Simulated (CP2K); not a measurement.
Input of a CP2K 2026.2 run:

The input zrb_vcrelax.inp:

```
&GLOBAL
  PROJECT zrb_vcrelax
  RUN_TYPE CELL_OPT
  PRINT_LEVEL LOW
&END GLOBAL
&FORCE_EVAL
  METHOD QS
  STRESS_TENSOR ANALYTICAL
  &DFT
    BASIS_SET_FILE_NAME BASIS_MOLOPT_UZH
    POTENTIAL_FILE_NAME POTENTIAL_UZH
    &MGRID
      CUTOFF 450
      REL_CUTOFF 60
      NGRIDS 4
    &END MGRID
    &QS
      METHOD GPW
      EPS_DEFAULT 1.0E-9
      EXTRAPOLATION USE_PREV_P
    &END QS
    &KPOINTS
      SCHEME MONKHORST-PACK 8 8 8
      GAMMA_CENTERED T
    &END KPOINTS
    &SCF
      SCF_GUESS ATOMIC
      EPS_SCF 1.0E-6
      MAX_SCF 100
      ADDED_MOS 13
      CHOLESKY OFF
      EPS_EIGVAL 1.0E-7
      &DIAGONALIZATION ON
        ALGORITHM STANDARD
      &END DIAGONALIZATION
      &MIXING ON
        METHOD BROYDEN_MIXING
        ALPHA 0.4
        BETA 1.5
        NBUFFER 8
      &END MIXING
      &SMEAR ON
        METHOD FERMI_DIRAC
        ELECTRONIC_TEMPERATURE 580.23
      &END SMEAR
    &END SCF
    &XC
      &XC_FUNCTIONAL
        &GGA_X_PBE_SOL
        &END GGA_X_PBE_SOL
        &GGA_C_PBE_SOL
        &END GGA_C_PBE_SOL
      &END XC_FUNCTIONAL
    &END XC
    &PRINT
      &KPOINTS ON
      &END KPOINTS
      &MULLIKEN ON
        &EACH
          CELL_OPT 0
        &END EACH
        ADD_LAST NUMERIC
      &END MULLIKEN
      &MO ON
        ENERGIES T
        OCCUPATION_NUMBERS T
        &EACH
          QS_SCF 0
          CELL_OPT 0
        &END EACH
        ADD_LAST NUMERIC
      &END MO
    &END PRINT
  &END DFT
  &SUBSYS
    &CELL
      ABC 3.2880465325 3.2880465326 3.2880465325
      ALPHA_BETA_GAMMA 59.9999999998 59.9999999990 59.9999999995
      PERIODIC XYZ
    &END CELL
    &COORD
      Zr  0.0000000000 0.0000000000 0.0000000000
      B   3.2880465326 1.8983545506 1.3423393758
    &END COORD
    &KIND Zr
      BASIS_SET DZVP-MOLOPT-PBE-GTH-q12
      POTENTIAL GTH-PBE-q12
    &END KIND
    &KIND B
      BASIS_SET DZVP-MOLOPT-PBE-GTH-q3
      POTENTIAL GTH-PBE-q3
    &END KIND
    &PRINT
      &ATOMIC_COORDINATES ON
      &END ATOMIC_COORDINATES
      &CELL ON
      &END CELL
      &SYMMETRY ON
      &END SYMMETRY
    &END PRINT
  &END SUBSYS
  &PRINT
    &FORCES ON
    &END FORCES
    &STRESS_TENSOR ON
    &END STRESS_TENSOR
  &END PRINT
&END FORCE_EVAL
&MOTION
  &CELL_OPT
    OPTIMIZER BFGS
    MAX_ITER 40
    MAX_FORCE [eV*angstrom^-1] 0.05
    RMS_FORCE [eV*angstrom^-1] 0.05
    MAX_DR 1.0E-2
    RMS_DR 1.0E-2
    EXTERNAL_PRESSURE [bar] 300000.0
    PRESSURE_TOLERANCE [bar] 300
    KEEP_SPACE_GROUP T
  &END CELL_OPT
  &PRINT
    &TRAJECTORY ON
    &END TRAJECTORY
    &CELL ON
    &END CELL
    &FORCES ON
    &END FORCES
    &STRESS ON
    &END STRESS
    &RESTART OFF
    &END RESTART
    &RESTART_HISTORY OFF
    &END RESTART_HISTORY
  &END PRINT
&END MOTION
```

Potentials or basis: POTENTIAL_UZH Zr GTH-PBE-q12, B GTH-PBE-q3; DZVP-MOLOPT-PBE-GTH basis.

Command:

```sh
$ OMP_NUM_THREADS=1 cp2k.psmp -i zrb_vcrelax.inp -o zrb_vcrelax.out
```

Estimate the band gap on the k mesh.

none (metal or under the smearing width).

Predict the relaxed volume.

12.69 Å³/atom.

The path:
```csv
step,energy change (eV),largest force (eV/Å),volume (Å³)
1,0.0000,0.0000,25.14
2,-0.0078,0.0000,25.17
3,-0.0475,0.0000,25.38
4,-0.0479,0.0000,25.38
5,-0.0479,0.0000,25.38
```

Caveat: the potentials were made for another functional, which shifts forces and pressure; the basis of atomic orbitals isn't converged, which shifts pressures, moduli and gaps; the run breaks the cell's symmetry a little. Zero-point motion and thermal expansion aren't in these numbers.

The PBEsol cell relaxation behind this (2 atoms in its input) needed 4.4 min of wall time on one thread of Arm Neoverse V2. The host was shared with other jobs.
